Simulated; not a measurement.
**GaH− (quartet): one geometry, many settings at distance Ga1–H2 = 4.250 Å**

Aim: run GaH− (quartet) at one geometry under a spread of methods and options, and see what each costs and gives.

Computed with an electronic-structure code, Gaussian basis. Level: the settings change from run to run.

16 further runs of the same task are left out: 1 for a known fault of the program, 12 that didn't finish, 3 set aside as unsound or not needed. Runs told in other sessions of the task aren't counted.

## (1) The system

The geometry derives from a PBE0/def2-TZVPD stationary point (not a proven minimum). One bond is set to the value named and the two fragments are kept rigid. No spin-orbit coupling is included. The filled d shell of Ga may be among the frozen orbitals whatever the setting's name suggests.

2 atoms, charge -1, spin multiplicity 4.

Atoms are counted from 1 here; the program's logs count them from 0.

No contacts short enough for the rule that draws bonds.

As a file:

```
atom    x (Å)    y (Å)    z (Å)
 Ga1  0.00000  0.00000  0.00000
  H2  0.00000  0.00000  4.25000
```

## (2) BCCD(T) on UHF/aug-cc-pVDZ

Input file in.yaml:

```yaml
crystal:
  periodic: [false, false, false]
  atoms:
    - {symbol: Ga, position_ang: [0.000000, 0.000000, 0.000000]}
    - {symbol: H, position_ang: [0.000000, 0.000000, 4.250000]}
basis:
  gaussian: {orbitals: aug-cc-pVDZ}
total_charge: -1
magnetization: {spin_polarized: true, initial_magnetization: 3}
correlation: {method: bccd_t, electrons: outside_noble_gas, diis_vectors: 2}
```

Launch:

```bash
$ dft run in.yaml --threads 1 --pin off --events-out ev --progress --plain --max-ram 2393MiB
```

What it wrote:

```text
Functional definition: HF
  name "HF"
  cite "Fock, Z. Phys. 61, 126 (1930) doi:10.1007/BF01340294"
  parent pbe
  exchange = exact_x
  correlation = 0
493 factors; integrals over basis functions are off by at most 6.1e-4 eV
mean field evaluation 1: about -52345.2703 eV, gradient 6.4e0 eV
mean field evaluation 2: about -52345.2729 eV, gradient 6.4e0 eV
mean field evaluation 4: about -52346.2583 eV, gradient 1.3e0 eV
mean field evaluation 8: about -52346.3082 eV, gradient 5.6e-3 eV
mean field evaluation 16: about -52346.3080 eV, gradient 7.0e-2 eV
mean field evaluation 32: about -52346.2381 eV, gradient 2.7e-2 eV
mean field evaluation 64: about -52346.2429 eV, gradient 2.7e-1 eV
mean field evaluation 96: about -52346.2382 eV, gradient 1.2e-4 eV
mean field evaluation 128: about -52346.2372 eV, gradient 1.3e-1 eV
mean field evaluation 160: about -52344.4055 eV, gradient 3.6e0 eV
mean field evaluation 192: about -52346.2382 eV, gradient 8.3e-4 eV
mean field evaluation 224: about -52344.9474 eV, gradient 1.1e0 eV
mean field evaluation 256: about -52343.9356 eV, gradient 2.5e0 eV
mean field evaluation 288: about -52344.9041 eV, gradient 2.3e-1 eV
mean field evaluation 320: about -52345.0897 eV, gradient 1.7e0 eV
mean field evaluation 352: about -52344.6936 eV, gradient 1.4e0 eV
mean field evaluation 384: about -52343.6507 eV, gradient 2.2e0 eV
mean field evaluation 416: about -52346.2362 eV, gradient 1.2e-1 eV
mean field evaluation 448: about -52345.1271 eV, gradient 3.9e0 eV
mean field evaluation 480: about -52344.6137 eV, gradient 8.6e-2 eV
mean field evaluation 512: about -52344.5430 eV, gradient 1.7e0 eV
mean field evaluation 544: about -52344.9779 eV, gradient 1.2e-3 eV
mean field evaluation 576: about -52344.6676 eV, gradient 3.6e0 eV
mean field evaluation 608: about -52344.8223 eV, gradient 6.5e-1 eV
mean field evaluation 640: about -52344.6896 eV, gradient 7.1e-4 eV
mean field evaluation 672: about -52344.2274 eV, gradient 1.6e0 eV
mean field evaluation 704: about -52344.5489 eV, gradient 8.1e-4 eV
mean field -52346.30824838 eV, -1923.6913465257 hartree, gradient 9.3e-6 eV, S^2 3.763000; 21 other end points of the search recorded, 0 dependent functions left out
determinant -52346.30824838 eV, -1923.6913465257 hartree, with singles and doubles -52347.81907375 eV, -1923.7468683342 hartree
determinant -52346.23815352 eV, -1923.6887705874 hartree, with singles and doubles -52347.74837503 eV, -1923.7442702042 hartree
determinant -52345.05014758 eV, -1923.6451121741 hartree, with singles and doubles -52346.34507714 eV, -1923.6926999577 hartree
determinant -52344.97790033 eV, -1923.6424571368 hartree, with singles and doubles -52346.24874578 eV, -1923.6891598455 hartree
determinant -52344.91433308 eV, -1923.6401210833 hartree, with singles and doubles -52346.33552334 eV, -1923.6923488620 hartree
determinant -52344.68963986 eV, -1923.6318637598 hartree, with singles and doubles -52346.01415243 eV, -1923.6805386990 hartree
determinant -52344.59181346 eV, -1923.6282687059 hartree, with singles and doubles -52346.08804501 eV, -1923.6832542013 hartree
determinant -52344.54891757 eV, -1923.6266923110 hartree, with singles and doubles -52346.03411339 eV, -1923.6812722509 hartree
determinant -52346.30824838 eV, -1923.6913465257 hartree, with singles and doubles -52347.81706250 eV, -1923.7467944220 hartree
determinant -52346.23815352 eV, -1923.6887705874 hartree, with singles and doubles -52347.74822405 eV, -1923.7442646556 hartree
14 core orbitals not correlated: weight in the atoms' cores, before any rotation towards them, 1.000 or more for the frozen orbitals, at most 0.000 for the correlated occupied ones
reference -52346.30824838 eV, -1923.6913465257 hartree; 4, 1 occupied and 27, 30 virtual orbitals, 493 factors
second order -1.07852868 eV of doubles, -0.00000000 eV of singles
cycle   1  -1.50809154 eV  change    7.2e-4 eV  update   1.1e-3
cycle   2  -1.50741645 eV  change    6.8e-4 eV  update   4.2e-4
cycle   3  -1.50742164 eV  change   -5.2e-6 eV  update   1.6e-4
cycle   4  -1.50747091 eV  change   -4.9e-5 eV  update   4.5e-5
cycle   5  -1.50747316 eV  change   -2.3e-6 eV  update   1.7e-5
cycle   6  -1.50746776 eV  change    5.4e-6 eV  update   6.8e-6
cycle   7  -1.50746801 eV  change   -2.6e-7 eV  update   2.2e-6
perturbative correction -0.04426128 eV, -0.0016265721 hartree
Total energy: -52347.85997767 eV, -1923.7483715255 hartree
```

Wall time 9.5 s (1 thread of Arm Neoverse V1, shared host).

From the report: ⟨S²⟩ of the determinant 3.763 (pure quartet: 3.75); correlation -1.5517 eV; largest double amplitude 0.09.

## (3) BCCD on UHF/def2-TZVP

Input file in.yaml:

```yaml
crystal:
  periodic: [false, false, false]
  atoms:
    - {symbol: Ga, position_ang: [0.000000, 0.000000, 0.000000]}
    - {symbol: H, position_ang: [0.000000, 0.000000, 4.250000]}
basis:
  gaussian: {orbitals: def2-TZVP}
total_charge: -1
magnetization: {spin_polarized: true, initial_magnetization: 3}
correlation: {method: bccd, electrons: outside_noble_gas, diis_vectors: 1}
accuracy: high
scf: {lower_state_search: light}
```

Launched as before.

What it wrote:

```text
Functional definition: HF
  name "HF"
  cite "Fock, Z. Phys. 61, 126 (1930) doi:10.1007/BF01340294"
  parent pbe
  exchange = exact_x
  correlation = 0
605 factors; integrals over basis functions are off by at most 4.1e-9 eV
mean field evaluation 1: about -52346.1590 eV, gradient 7.1e0 eV
mean field evaluation 2: about -52346.1621 eV, gradient 7.1e0 eV
mean field evaluation 4: about -52346.6917 eV, gradient 1.5e0 eV
mean field evaluation 8: about -52346.7300 eV, gradient 2.0e-3 eV
mean field evaluation 16: about -52346.1590 eV, gradient 7.1e0 eV
mean field evaluation 32: about -52346.7300 eV, gradient 1.0e-5 eV
mean field evaluation 64: about -52346.7100 eV, gradient 9.6e-2 eV
mean field evaluation 96: about -52346.6839 eV, gradient 4.4e-1 eV
mean field evaluation 128: about -52344.8292 eV, gradient 3.0e-2 eV
mean field evaluation 160: about -52346.5724 eV, gradient 4.6e0 eV
mean field evaluation 192: about -52343.0790 eV, gradient 2.9e0 eV
mean field evaluation 224: about -52346.6580 eV, gradient 2.0e0 eV
mean field evaluation 256: about -52344.8292 eV, gradient 7.5e-3 eV
mean field evaluation 288: about -52344.3500 eV, gradient 3.5e0 eV
mean field evaluation 320: about -52346.6861 eV, gradient 1.9e-8 eV
mean field -52346.72998225 eV, -1923.7068449596 hartree, gradient 4.9e-8 eV, S^2 3.765782; 13 other end points of the search recorded, 0 dependent functions left out
determinant -52346.72998225 eV, -1923.7068449596 hartree, with singles and doubles -52348.35156570 eV, -1923.7664370524 hartree
determinant -52346.68607779 eV, -1923.7052315007 hartree, with singles and doubles -52348.30851506 eV, -1923.7648549707 hartree
determinant -52344.82920200 eV, -1923.6369925738 hartree, with singles and doubles -52345.51590285 eV, -1923.6622283646 hartree
determinant -52343.95511900 eV, -1923.6048706161 hartree, with singles and doubles -52345.19141427 eV, -1923.6503036292 hartree
determinant -52343.23038479 eV, -1923.5782371251 hartree, with singles and doubles -52344.23205620 eV, -1923.6150478706 hartree
determinant -52346.72998225 eV, -1923.7068449596 hartree, with singles and doubles -52348.31863818 eV, -1923.7652269883 hartree
determinant -52346.68607779 eV, -1923.7052315007 hartree, with singles and doubles -52348.27767746 eV, -1923.7637217097 hartree
14 core orbitals not correlated: weight in the atoms' cores, before any rotation towards them, 1.000 or more for the frozen orbitals, at most 0.000 for the correlated occupied ones
reference -52346.72998225 eV, -1923.7068449596 hartree; 4, 1 occupied and 36, 39 virtual orbitals, 605 factors
second order -1.20861150 eV of doubles, -0.00000000 eV of singles
cycle   1  -1.58751219 eV  change    1.1e-3 eV  update   1.6e-3
cycle   2  -1.58679173 eV  change    7.2e-4 eV  update   3.8e-4
cycle   3  -1.58671523 eV  change    7.7e-5 eV  update   1.1e-4
cycle   4  -1.58671754 eV  change   -2.3e-6 eV  update   3.7e-5
cycle   5  -1.58671955 eV  change   -2.0e-6 eV  update   1.8e-5
cycle   6  -1.58672019 eV  change   -6.4e-7 eV  update   8.2e-6
cycle   7  -1.58672096 eV  change   -7.7e-7 eV  update   5.5e-6
cycle   8  -1.58672137 eV  change   -4.2e-7 eV  update   3.2e-6
cycle   9  -1.58672161 eV  change   -2.4e-7 eV  update   2.1e-6
cycle  10  -1.58672170 eV  change   -9.3e-8 eV  update   1.3e-6
cycle  11  -1.58672179 eV  change   -8.2e-8 eV  update   8.9e-7
cycle  12  -1.58672178 eV  change    8.6e-9 eV  update   5.3e-7
cycle  13  -1.58672179 eV  change   -9.1e-9 eV  update   3.3e-7
cycle  14  -1.58672176 eV  change    2.7e-8 eV  update   2.3e-7
cycle  15  -1.58672171 eV  change    5.1e-8 eV  update   1.6e-7
cycle  16  -1.58672170 eV  change    1.2e-8 eV  update   1.1e-7
cycle  17  -1.58672171 eV  change   -1.1e-8 eV  update   7.2e-8
cycle  18  -1.58672169 eV  change    2.0e-8 eV  update   4.9e-8
cycle  19  -1.58672170 eV  change   -7.6e-9 eV  update   3.6e-8
cycle  20  -1.58672170 eV  change   -4.9e-9 eV  update   2.8e-8
cycle  21  -1.58672170 eV  change    2.1e-9 eV  update   2.2e-8
cycle  22  -1.58672169 eV  change    1.1e-8 eV  update   4.8e-8
cycle  23  -1.58672169 eV  change   -5.4e-9 eV  update   2.2e-8
cycle  24  -1.58672170 eV  change   -6.5e-9 eV  update   1.2e-8
cycle  25  -1.58672170 eV  change   -3.2e-9 eV  update   7.7e-9
cycle  26  -1.58672170 eV  change  -2.3e-10 eV  update   4.5e-9
cycle  27  -1.58672170 eV  change   9.2e-10 eV  update   2.4e-9
cycle  28  -1.58672170 eV  change   7.7e-10 eV  update   1.3e-9
cycle  29  -1.58672170 eV  change   4.3e-10 eV  update  9.2e-10
cycle  30  -1.58672170 eV  change   2.4e-10 eV  update  7.0e-10
cycle  31  -1.58672170 eV  change   9.2e-11 eV  update  5.1e-10
Total energy: -52348.31670395 eV, -1923.7651559066 hartree
```

It took 6.5 s on 1 thread of Arm Neoverse V1, shared host.

From the report: ⟨S²⟩ of the determinant 3.766 (pure quartet: 3.75); correlation -1.5867 eV; largest double amplitude 0.09.

## (4) NEVPT4(SD)(5,4)/STO-3G

Input file in.yaml:

```yaml
crystal:
  periodic: [false, false, false]
  atoms:
    - {symbol: Ga, position_ang: [0.000000, 0.000000, 0.000000]}
    - {symbol: H, position_ang: [0.000000, 0.000000, 4.250000]}
basis:
  gaussian: {orbitals: STO-3G}
total_charge: -1
magnetization: {spin_polarized: false, initial_magnetization: 3}
correlation: {method: fic_nevpt4_sd, electrons: outside_noble_gas, active_space: {window: {electrons: 5, orbitals: 4}}}
```

Same command.

What it wrote:

```text
Functional definition: HF
  name "HF"
  cite "Fock, Z. Phys. 61, 126 (1930) doi:10.1007/BF01340294"
  parent pbe
  exchange = exact_x
  correlation = 0
177 factors; integrals over basis functions are off by at most 8.7e-6 eV
mean field evaluation 1: about -51731.9791 eV, gradient 1.4e1 eV
mean field evaluation 2: about -51731.9793 eV, gradient 1.4e1 eV
mean field evaluation 4: about -51732.1177 eV, gradient 8.3e0 eV
mean field evaluation 8: about -51732.1853 eV, gradient 7.4e0 eV
mean field evaluation 16: about -51731.9314 eV, gradient 1.4e1 eV
mean field evaluation 32: about -51735.2115 eV, gradient 2.4e-6 eV
mean field evaluation 64: about -51735.7584 eV, gradient 3.7e-3 eV
mean field evaluation 96: about -51735.7633 eV, gradient 2.3e-2 eV
mean field evaluation 128: about -51735.4763 eV, gradient 3.4e-1 eV
mean field evaluation 160: about -51735.7352 eV, gradient 2.3e-2 eV
mean field evaluation 192: about -51735.7630 eV, gradient 3.0e-2 eV
mean field evaluation 224: about -51735.7636 eV, gradient 1.6e-3 eV
mean field evaluation 256: about -51735.5346 eV, gradient 6.8e-1 eV
mean field evaluation 288: about -51735.7554 eV, gradient 5.7e-2 eV
mean field evaluation 320: about -51735.7318 eV, gradient 1.4e-1 eV
mean field evaluation 352: about -51735.7539 eV, gradient 1.8e-1 eV
mean field evaluation 384: about -51729.2696 eV, gradient 4.0e0 eV
mean field -51735.76356590 eV, -1901.2542432867 hartree, gradient 2.9e-6 eV, S^2 3.750000; 29 other end points of the search recorded, 0 dependent functions left out
reference -51735.76356590 eV, -1901.2542432867 hartree; 18, 15 occupied and 1, 4 virtual orbitals, 177 factors
state -51735.76356590 eV, -1901.2542432867 hartree
state -51735.76356590 eV, -1901.2542432867 hartree; corrected -51736.09556664 eV, -1901.2664440889 hartree
state -51733.66302701 eV, -1901.1770499063 hartree
state -51733.66302701 eV, -1901.1770499063 hartree; corrected -51736.45886938 eV, -1901.2797952183 hartree
state -51735.76356590 eV, -1901.2542432867 hartree; corrected -51736.09556664 eV, -1901.2664440889 hartree
WARN: 1 active orbitals are nearly empty or full. The corrections depend on them more than the energy does, and are more stable in an active space without them
Total energy: -51736.09556664 eV, -1901.2664440889 hartree
```

It took 9.5 s on 1 thread of Arm Neoverse V1, shared host.

From the report: 3 determinants; active occupations 2.00, 1.00, 1.00, 1.00. The report marks this result as in doubt.

## (5) BCCD on ROHF/aug-cc-pVDZ

Input file in.yaml:

```yaml
crystal:
  periodic: [false, false, false]
  atoms:
    - {symbol: Ga, position_ang: [0.000000, 0.000000, 0.000000]}
    - {symbol: H, position_ang: [0.000000, 0.000000, 4.250000]}
basis:
  gaussian: {orbitals: aug-cc-pVDZ}
total_charge: -1
magnetization: {spin_polarized: false, initial_magnetization: 3}
hamiltonian: {pseudopotentials: {relativity: scalar}}
correlation: {method: bccd, electrons: valence}
scf: {omitted_lower_state_checks: [cluster_reference]}
output: {forces: true}
```

Same command.

What it wrote:

```text
Functional definition: HF
  name "HF"
  cite "Fock, Z. Phys. 61, 126 (1930) doi:10.1007/BF01340294"
  parent pbe
  exchange = exact_x
  correlation = 0
these checks for a lower state are left out or cut short: cluster_reference
494 factors; integrals over basis functions are off by at most 6.1e-4 eV
mean field evaluation 1: about -52752.5616 eV, gradient 9.6e0 eV
mean field evaluation 2: about -52752.5844 eV, gradient 9.5e0 eV
mean field evaluation 4: about -52755.3502 eV, gradient 2.2e0 eV
mean field evaluation 8: about -52755.4266 eV, gradient 8.4e-2 eV
mean field evaluation 16: about -52755.3525 eV, gradient 3.3e-1 eV
mean field evaluation 32: about -52755.3565 eV, gradient 3.0e-6 eV
mean field evaluation 64: about -52755.3525 eV, gradient 3.3e-1 eV
mean field evaluation 96: about -52753.8274 eV, gradient 3.7e0 eV
mean field evaluation 128: about -52755.4183 eV, gradient 7.9e-1 eV
mean field -52755.42672262 eV, -1938.7261731438 hartree, gradient 2.4e-6 eV, S^2 3.750000; 11 other end points of the search recorded, 0 dependent functions left out
9 core orbitals not correlated: weight in the atoms' cores, before any rotation towards them, 1.000 or more for the frozen orbitals, at most 0.000 for the correlated occupied ones
reference -52755.42672262 eV, -1938.7261731438 hartree; 9, 6 occupied and 27, 30 virtual orbitals, 494 factors
second order -1.59747912 eV of doubles, -0.03997146 eV of singles
cycle   1  -1.91820906 eV  change   -2.8e-1 eV  update   6.3e-2
cycle   2  -2.04619376 eV  change   -1.3e-1 eV  update   2.2e-2
cycle   3  -2.05235293 eV  change   -6.2e-3 eV  update   7.0e-3
cycle   4  -2.05624522 eV  change   -3.9e-3 eV  update   2.9e-3
cycle   5  -2.05641562 eV  change   -1.7e-4 eV  update   8.3e-4
cycle   6  -2.05621672 eV  change    2.0e-4 eV  update   2.4e-4
cycle   7  -2.05623190 eV  change   -1.5e-5 eV  update   1.4e-4
cycle   8  -2.05627234 eV  change   -4.0e-5 eV  update   7.7e-5
cycle   9  -2.05626602 eV  change    6.3e-6 eV  update   4.5e-5
cycle  10  -2.05625807 eV  change    8.0e-6 eV  update   2.7e-5
cycle  11  -2.05625564 eV  change    2.4e-6 eV  update   1.6e-5
cycle  12  -2.05625578 eV  change   -1.4e-7 eV  update   8.0e-6
cycle  13  -2.05625948 eV  change   -3.7e-6 eV  update   4.0e-6
cycle  14  -2.05625780 eV  change    1.7e-6 eV  update   2.2e-6
cycle  15  -2.05625753 eV  change    2.7e-7 eV  update   1.0e-6
cycle  16  -2.05625763 eV  change   -9.8e-8 eV  update   4.6e-7
cycle  17  -2.05625760 eV  change    3.0e-8 eV  update   2.2e-7
cycle  18  -2.05625772 eV  change   -1.2e-7 eV  update   1.2e-7
cycle  19  -2.05625770 eV  change    2.3e-8 eV  update   6.6e-8
cycle  20  -2.05625766 eV  change    4.0e-8 eV  update   3.8e-8
cycle  21  -2.05625764 eV  change    1.3e-8 eV  update   2.2e-8
the calculation of the forces begins
Total energy: -52757.48298027 eV, -1938.8017392184 hartree
Relativity: scalar
Atom 0 at     0.000000     0.000000     0.000000 Å, force    -0.000000    -0.000000     0.021604 eV/Å
Atom 1 at     0.000000     0.000000     4.250000 Å, force     0.000000    -0.000000    -0.021604 eV/Å
Dipole moment:    -0.000000    -0.000000     0.094720 e Å
Checks for a lower state left out: cluster_reference
```

Run time: 7 s. Hardware: 1 thread of Arm Neoverse V1, shared host.

From the report: correlation -2.0563 eV; largest double amplitude 0.09.

## (6) CCSDT(Q) on UHF/def2-TZVP

Input file in.yaml:

```yaml
crystal:
  periodic: [false, false, false]
  atoms:
    - {symbol: Ga, position_ang: [0.000000, 0.000000, 0.000000]}
    - {symbol: H, position_ang: [0.000000, 0.000000, 4.250000]}
basis:
  gaussian: {orbitals: def2-TZVP}
total_charge: -1
magnetization: {spin_polarized: true, initial_magnetization: 3}
correlation: {method: ccsdt_q, electrons: outside_noble_gas}
```

The command is unchanged.

What it wrote:

```text
Functional definition: HF
  name "HF"
  cite "Fock, Z. Phys. 61, 126 (1930) doi:10.1007/BF01340294"
  parent pbe
  exchange = exact_x
  correlation = 0
549 factors; integrals over basis functions are off by at most 1.1e-7 eV
mean field evaluation 1: about -52346.1603 eV, gradient 7.1e0 eV
mean field evaluation 2: about -52346.1614 eV, gradient 7.1e0 eV
mean field evaluation 4: about -52346.6916 eV, gradient 1.5e0 eV
mean field evaluation 8: about -52346.7300 eV, gradient 1.8e-3 eV
mean field evaluation 16: about -52346.6906 eV, gradient 1.5e0 eV
mean field evaluation 32: about -52346.3213 eV, gradient 4.2e0 eV
mean field evaluation 64: about -52346.7269 eV, gradient 1.7e-1 eV
mean field evaluation 96: about -52346.6861 eV, gradient 2.9e-6 eV
mean field evaluation 128: about -52344.1227 eV, gradient 3.2e0 eV
mean field evaluation 160: about -52344.8242 eV, gradient 4.1e-1 eV
mean field evaluation 192: about -52343.2307 eV, gradient 5.1e-2 eV
mean field evaluation 224: about -52346.7186 eV, gradient 1.4e0 eV
mean field evaluation 256: about -52344.8292 eV, gradient 2.3e-4 eV
mean field evaluation 288: about -52343.0560 eV, gradient 2.8e0 eV
mean field evaluation 320: about -52343.9554 eV, gradient 7.4e-2 eV
mean field -52346.72998224 eV, -1923.7068449593 hartree, gradient 1.2e-6 eV, S^2 3.765782; 13 other end points of the search recorded, 0 dependent functions left out
determinant -52346.72998224 eV, -1923.7068449593 hartree, with singles and doubles -52348.35156557 eV, -1923.7664370476 hartree
determinant -52346.68607779 eV, -1923.7052315004 hartree, with singles and doubles -52348.30851506 eV, -1923.7648549707 hartree
determinant -52344.82920200 eV, -1923.6369925738 hartree, with singles and doubles -52345.51590186 eV, -1923.6622283282 hartree
determinant -52343.95511898 eV, -1923.6048706155 hartree, with singles and doubles -52345.19141363 eV, -1923.6503036059 hartree
determinant -52343.23038478 eV, -1923.5782371247 hartree, with singles and doubles -52344.23205712 eV, -1923.6150479042 hartree
determinant -52346.72998224 eV, -1923.7068449593 hartree, with singles and doubles -52348.31863826 eV, -1923.7652269914 hartree
determinant -52346.68607779 eV, -1923.7052315004 hartree, with singles and doubles -52348.27767747 eV, -1923.7637217099 hartree
14 core orbitals not correlated: weight in the atoms' cores, before any rotation towards them, 1.000 or more for the frozen orbitals, at most 0.000 for the correlated occupied ones
reference -52346.72998224 eV, -1923.7068449593 hartree; 4, 1 occupied and 36, 39 virtual orbitals, 549 factors
second order -1.20861150 eV of doubles, -0.00000000 eV of singles
cycle   1  -1.46799127 eV  change   -2.6e-1 eV  update   5.8e-2
cycle   2  -1.64681455 eV  change   -1.8e-1 eV  update   2.7e-2
cycle   3  -1.65120525 eV  change   -4.4e-3 eV  update   5.3e-3
cycle   4  -1.65474568 eV  change   -3.5e-3 eV  update   1.7e-3
cycle   5  -1.65360088 eV  change    1.1e-3 eV  update   6.0e-4
cycle   6  -1.65363820 eV  change   -3.7e-5 eV  update   2.7e-4
cycle   7  -1.65375587 eV  change   -1.2e-4 eV  update   1.8e-4
cycle   8  -1.65375002 eV  change    5.9e-6 eV  update   1.3e-4
cycle   9  -1.65372656 eV  change    2.3e-5 eV  update   7.4e-5
cycle  10  -1.65375030 eV  change   -2.4e-5 eV  update   4.4e-5
cycle  11  -1.65374729 eV  change    3.0e-6 eV  update   2.5e-5
cycle  12  -1.65374197 eV  change    5.3e-6 eV  update   1.2e-5
cycle  13  -1.65374025 eV  change    1.7e-6 eV  update   7.4e-6
cycle  14  -1.65373982 eV  change    4.3e-7 eV  update   5.3e-6
cycle  15  -1.65374032 eV  change   -5.0e-7 eV  update   3.0e-6
cycle  16  -1.65374055 eV  change   -2.3e-7 eV  update   2.1e-6
cycle  17  -1.65374065 eV  change   -9.7e-8 eV  update   1.5e-6
cycle  18  -1.65374061 eV  change    3.7e-8 eV  update   6.0e-7
perturbative correction -0.00123415 eV, -0.0000453543 hartree
Total energy: -52348.38495700 eV, -1923.7676641600 hartree
```

Wall time 12 s (1 thread of Arm Neoverse V1, shared host).

From the report: ⟨S²⟩ of the determinant 3.766 (pure quartet: 3.75); correlation -1.6550 eV; T1 0.012; largest double amplitude 0.10.

(Continued in part 2 of 2.)
